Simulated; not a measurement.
# CH4F3HfN: one molecule under many settings, part 2 of 2

Gaussian basis; the settings change from run to run. Earlier steps stand in the parts before.

## (7) revPBE/def2-mTZVP

This run has atoms shaken by 0.03 Å, D4 dispersion.

in.yaml reads:

```yaml
crystal:
  periodic: [false, false, false]
  atoms:
    - {symbol: C, position_ang: [0.359329, -1.176368, 0.923689]}
    - {symbol: N, position_ang: [0.607384, -0.255112, -0.212242]}
    - {symbol: Hf, position_ang: [-0.562812, 1.279249, -0.789215]}
    - {symbol: F, position_ang: [-2.228594, 0.514633, -1.262097]}
    - {symbol: F, position_ang: [0.280026, 2.124906, -2.280396]}
    - {symbol: F, position_ang: [-0.830296, 2.397347, 0.705102]}
    - {symbol: H, position_ang: [1.180727, -1.109882, 1.647190]}
    - {symbol: H, position_ang: [0.264311, -2.243273, 0.525465]}
    - {symbol: H, position_ang: [-0.558310, -0.958574, 1.359126]}
    - {symbol: H, position_ang: [1.553790, -0.512801, -0.611703]}
basis:
  gaussian: {orbitals: def2-mTZVP}
hamiltonian: {xc: {name: revPBE}, dispersion: d4}
```

Command:

```console
$ dft run in.yaml --threads 4 --pin off --events-out ev --progress --plain --max-ram 11315MiB
```

The log of the run:

```text
Functional definition: revPBE
  name "revPBE"
  cite "Zhang & Yang, Phys. Rev. Lett. 80, 890 (1998) doi:10.1103/PhysRevLett.80.890"
  cite "Perdew, Burke & Ernzerhof, Phys. Rev. Lett. 77, 3865 (1996) doi:10.1103/PhysRevLett.77.3865"
  parameter kappa = 1.245
  parameter beta = 0.06672455060314922
  exchange = pbe_x(kappa = kappa, mu = beta*pi^2/3)
  correlation = pbe_c(beta = beta)
1255 factors; their error is unknown
mean field evaluation 1: about -12041.2881 eV, gradient 1.0e2 eV
mean field evaluation 2: about -11923.2215 eV, gradient 2.6e2 eV
mean field evaluation 4: about -12058.5395 eV, gradient 1.6e1 eV
mean field evaluation 8: about -12059.0469 eV, gradient 1.8e-1 eV
mean field evaluation 16: about -12059.0083 eV, gradient 5.6e-4 eV
mean field -12059.00833267 eV, -443.1603823362 hartree, gradient 7.7e-5 eV, S^2 0.000000; 0 other end points of the search recorded, 0 dependent functions left out
reference -12059.00839406 eV, -443.1603845923 hartree; 28, 28 occupied and 115, 115 virtual orbitals, 1255 factors
Total energy: -12059.49243651 eV, -443.1781728240 hartree
```

It took 1.3 s on 4 threads of Arm Neoverse V2, shared host.

## (8) r2SCAN0/def2-SVPD

Options: multiplicity 3, the search for lower states set to full.

in.yaml reads:

```yaml
crystal:
  periodic: [false, false, false]
  atoms:
    - {symbol: C, position_ang: [0.368897, -1.190695, 0.890616]}
    - {symbol: N, position_ang: [0.631771, -0.269699, -0.200695]}
    - {symbol: Hf, position_ang: [-0.560759, 1.236060, -0.794322]}
    - {symbol: F, position_ang: [-2.266710, 0.504281, -1.256607]}
    - {symbol: F, position_ang: [0.298566, 2.097348, -2.263866]}
    - {symbol: F, position_ang: [-0.835904, 2.405381, 0.694472]}
    - {symbol: H, position_ang: [1.133114, -1.131164, 1.672921]}
    - {symbol: H, position_ang: [0.305837, -2.228842, 0.547323]}
    - {symbol: H, position_ang: [-0.589117, -0.954454, 1.364315]}
    - {symbol: H, position_ang: [1.514316, -0.468226, -0.654156]}
basis:
  gaussian: {orbitals: def2-SVPD}
magnetization: {spin_polarized: true, initial_magnetization: 2}
hamiltonian: {xc: {name: r2SCAN0}}
scf: {lower_state_search: full}
output: {forces: true}
```

Same command.

The log of the run, shortened:

```text
Functional definition: r2SCAN0
  name "r2SCAN0"
  cite "Bursch, Neugebauer, Ehlert & Grimme, J. Chem. Phys. 156, 134105 (2022) doi:10.1063/5.0086040"
  cite "Furness, Kaplan, Ning, Perdew & Sun, J. Phys. Chem. Lett. 11, 8208 (2020) doi:10.1021/acs.jpclett.0c02405"
  cite "Furness, Kaplan, Ning, Perdew & Sun, J. Phys. Chem. Lett. 11, 9248 (2020) doi:10.1021/acs.jpclett.0c03077"
  parent r2scan
[...]
1501 factors; their error is unknown
[...]
mean field -12037.79871533 eV, -442.3809432755 hartree, gradient 1.7e-5 eV, S^2 2.007008; 11 other end points of the search recorded, 0 dependent functions left out
[...]
reference -12037.79873951 eV, -442.3809441641 hartree; 29, 27 occupied and 147, 149 virtual orbitals, 1501 factors
Total energy: -12037.79873951 eV, -442.3809441641 hartree
Atom 0 at     0.368897    -1.190695     0.890616 Å, force    -0.371235     0.498830    -0.211044 eV/Å
Atom 1 at     0.631771    -0.269699    -0.200695 Å, force     1.074803    -2.961300     2.099142 eV/Å
Atom 2 at    -0.560759     1.236060    -0.794322 Å, force    -4.148451     2.582135     0.524687 eV/Å
Atom 3 at    -2.266710     0.504281    -1.256607 Å, force    -0.589776    -0.426678    -0.530876 eV/Å
Atom 4 at     0.298566     2.097348    -2.263866 Å, force     1.331163     0.532419    -1.495450 eV/Å
Atom 5 at    -0.835904     2.405381     0.694472 Å, force     0.223647     0.653172     0.577823 eV/Å
Atom 6 at     1.133114    -1.131164     1.672921 Å, force     0.520943     0.005656    -0.111743 eV/Å
Atom 7 at     0.305837    -2.228842     0.547323 Å, force     0.357055    -0.210715    -0.334223 eV/Å
Atom 8 at    -0.589117    -0.954454     1.364315 Å, force    -0.009621     0.209628    -0.198319 eV/Å
Atom 9 at     1.514316    -0.468226    -0.654156 Å, force     1.611473    -0.883146    -0.319997 eV/Å
Dipole moment:     0.708727    -0.956562     0.412883 e Å
```

It took 83 s on 4 threads of Arm Neoverse V2, shared host; peak memory 1 GiB.

Largest force 4.915 eV/Å, dipole 6.05 D, ⟨S²⟩ 2.007.

## (9) B2GP-PLYP/def2-mTZVP

Set apart from the defaults: high accuracy.

in.yaml: that of step 8 with these lines changed.

```diff
@@ -14,6 +14,5 @@
 basis:
-  gaussian: {orbitals: def2-SVPD}
-magnetization: {spin_polarized: true, initial_magnetization: 2}
-hamiltonian: {xc: {name: r2SCAN0}}
-scf: {lower_state_search: full}
+  gaussian: {orbitals: def2-mTZVP}
+hamiltonian: {xc: {name: B2GP-PLYP}}
+accuracy: high
 output: {forces: true}
```

Same command.

The log of the run, shortened:

```text
Functional definition: B2GP-PLYP
  name "B2GP-PLYP"
  cite "Karton, Tarnopolsky, Lamère, Schatz & Martin, J. Phys. Chem. A 112, 12868 (2008) doi:10.1021/jp801805p"
  cite "Becke, Phys. Rev. A 38, 3098 (1988) doi:10.1103/PhysRevA.38.3098"
  cite "Lee, Yang & Parr, Phys. Rev. B 37, 785 (1988) doi:10.1103/PhysRevB.37.785"
[...]
2920 factors; integrals over basis functions are off by at most 9.8e-8 eV
[...]
mean field -12033.29505740 eV, -442.2154368993 hartree, gradient 3.5e-8 eV, S^2 0.000000; 0 other end points of the search recorded, 0 dependent functions left out
5 core orbitals not correlated: weight in the atoms' cores, before any rotation towards them, 1.000 or more for the frozen orbitals, at most 0.000 for the correlated occupied ones
reference -12033.29507999 eV, -442.2154377291 hartree; 23, 23 occupied and 115, 115 virtual orbitals, 2920 factors
[...]
Atom 0 at     0.368897    -1.190695     0.890616 Å, force    -0.079177    -0.367756     0.416168 eV/Å
Atom 1 at     0.631771    -0.269699    -0.200695 Å, force     0.110553     0.018223    -0.098708 eV/Å
Atom 2 at    -0.560759     1.236060    -0.794322 Å, force     0.110937    -0.053463    -0.027263 eV/Å
Atom 3 at    -2.266710     0.504281    -1.256607 Å, force    -0.369866    -0.145007    -0.089557 eV/Å
Atom 4 at     0.298566     2.097348    -2.263866 Å, force     0.172896     0.177031    -0.299324 eV/Å
Atom 5 at    -0.835904     2.405381     0.694472 Å, force    -0.074147     0.248335     0.313207 eV/Å
Atom 6 at     1.133114    -1.131164     1.672921 Å, force    -0.108869     0.000342    -0.132754 eV/Å
Atom 7 at     0.305837    -2.228842     0.547323 Å, force     0.016882     0.166437     0.037814 eV/Å
Atom 8 at    -0.589117    -0.954454     1.364315 Å, force     0.132732    -0.025059    -0.072889 eV/Å
Atom 9 at     1.514316    -0.468226    -0.654156 Å, force     0.088059    -0.019083    -0.046694 eV/Å
Dipole moment:     0.388634    -0.429542     0.133753 e Å
```

Wall time 21 s (4 threads of Arm Neoverse V2, shared host); peak memory 0.77 GiB.

Largest force 0.561 eV/Å, dipole 2.86 D.

## (10) revPBE/def2-TZVPD

Set apart from the defaults: charge +1, multiplicity 2, restricted open-shell orbitals, coordinates scaled by 0.96, high accuracy, the search for lower states set to off.

in.yaml reads:

```yaml
crystal:
  periodic: [false, false, false]
  atoms:
    - {symbol: C, position_ang: [0.354141, -1.143067, 0.854991]}
    - {symbol: N, position_ang: [0.606500, -0.258911, -0.192667]}
    - {symbol: Hf, position_ang: [-0.538328, 1.186618, -0.762550]}
    - {symbol: F, position_ang: [-2.176041, 0.484110, -1.206343]}
    - {symbol: F, position_ang: [0.286623, 2.013454, -2.173311]}
    - {symbol: F, position_ang: [-0.802468, 2.309166, 0.666693]}
    - {symbol: H, position_ang: [1.087789, -1.085918, 1.606004]}
    - {symbol: H, position_ang: [0.293604, -2.139688, 0.525430]}
    - {symbol: H, position_ang: [-0.565553, -0.916276, 1.309742]}
    - {symbol: H, position_ang: [1.453743, -0.449497, -0.627990]}
basis:
  gaussian: {orbitals: def2-TZVPD}
total_charge: 1
magnetization: {spin_polarized: false, initial_magnetization: 1}
hamiltonian: {xc: {name: revPBE}}
accuracy: high
scf: {lower_state_search: off}
output: {forces: true}
```

The command is unchanged.

The log of the run, shortened:

```text
Functional definition: revPBE
  name "revPBE"
  cite "Zhang & Yang, Phys. Rev. Lett. 80, 890 (1998) doi:10.1103/PhysRevLett.80.890"
  cite "Perdew, Burke & Ernzerhof, Phys. Rev. Lett. 77, 3865 (1996) doi:10.1103/PhysRevLett.77.3865"
[...]
4498 factors; integrals over basis functions are off by at most 1.1e-6 eV
[...]
mean field -12050.03030564 eV, -442.8304459284 hartree, gradient 6.8e-9 eV, S^2 0.750000; 0 other end points of the search recorded, 0 dependent functions left out
[...]
reference -12050.03031329 eV, -442.8304462094 hartree; 28, 27 occupied and 245, 246 virtual orbitals, 4498 factors
Total energy: -12050.03031329 eV, -442.8304462094 hartree
Atom 0 at     0.354141    -1.143067     0.854991 Å, force    -1.037733     1.002728    -0.211278 eV/Å
Atom 1 at     0.606500    -0.258911    -0.192667 Å, force     1.782361    -3.485953     2.090090 eV/Å
Atom 2 at    -0.538328     1.186618    -0.762550 Å, force    -3.121442     3.932945    -1.545516 eV/Å
Atom 3 at    -2.176041     0.484110    -1.206343 Å, force    -1.850045    -1.057538    -0.579982 eV/Å
Atom 4 at     0.286623     2.013454    -2.173311 Å, force     1.116028     0.950908    -1.744927 eV/Å
Atom 5 at    -0.802468     2.309166     0.666693 Å, force    -0.100397     1.267362     1.805264 eV/Å
Atom 6 at     1.087789    -1.085918     1.606004 Å, force     1.853297    -0.141462     1.373211 eV/Å
Atom 7 at     0.293604    -2.139688     0.525430 Å, force     0.320016    -2.175806    -0.712652 eV/Å
Atom 8 at    -0.565553    -0.916276     1.309742 Å, force    -1.647814     0.354472     0.863922 eV/Å
Atom 9 at     1.453743    -0.449497    -0.627990 Å, force     2.685729    -0.647655    -1.338132 eV/Å
Dipole moment:     0.948030    -1.393558     0.663339 e Å
Checks for a lower state left out: stability, starts, cluster_reference, orbital_swaps, neighbouring_geometries, increment
```

Wall time 20 s (4 threads of Arm Neoverse V2, shared host); peak memory 1.7 GiB.

Largest force 5.254 eV/Å.

## (11) The runs in one table

| level | charge | multiplicity | geometry | functions | energy (eV) | time |
| --- | --- | --- | --- | --- | --- | --- |
| MP2/def2-mTZVPP | 0 | 1 | relaxed | 171 | -12030.975 | 1.9 s |
| B2PLYP/def2-mTZVP | 0 | 1 | scaled | 143 | -12046.514 | 4.3 s |
| wB97M-V/def2-TZVP | 0 | 1 | relaxed | 219 | -12057.155 | 9.5 s |
| B2GP-PLYP/def2-TZVPD | 0 | 1 | shaken | 273 | -12050.106 | 9 s |
| LC-wPBE/ANO-RCC-VTZP | 0 | 3 | relaxed | 310 | -421100.515 | 76 s |
| revPBE/def2-mTZVP | 0 | 1 | shaken | 143 | -12059.492 | 1.3 s |
| r2SCAN0/def2-SVPD | 0 | 3 | relaxed | 176 | -12037.799 | 83 s |
| B2GP-PLYP/def2-mTZVP | 0 | 1 | relaxed | 143 | -12046.408 | 21 s |
| revPBE/def2-TZVPD | 1 | 2 | scaled | 273 | -12050.030 | 20 s |

## (12) Outcome

The summary covers parts 1 to 2.

| quantity | value |
| --- | --- |
| runs | 9 |
| quickest | revPBE/def2-mTZVP, 1.3 s |
| slowest | r2SCAN0/def2-SVPD, 83 s |
| spread of total energies, same state and geometry | 26.2 eV |
| dipole, same state and geometry | 2.57 to 2.86 D |

**Reading.** Run time spans a factor of 63, from revPBE/def2-mTZVP to r2SCAN0/def2-SVPD. The jobs differ in tasks and options as well as level. At the PBE0-D4/def2-TZVP geometry and in the same state, runs without warnings or point charges leave forces up to 0.56 eV/Å (B2GP-PLYP/def2-mTZVP).
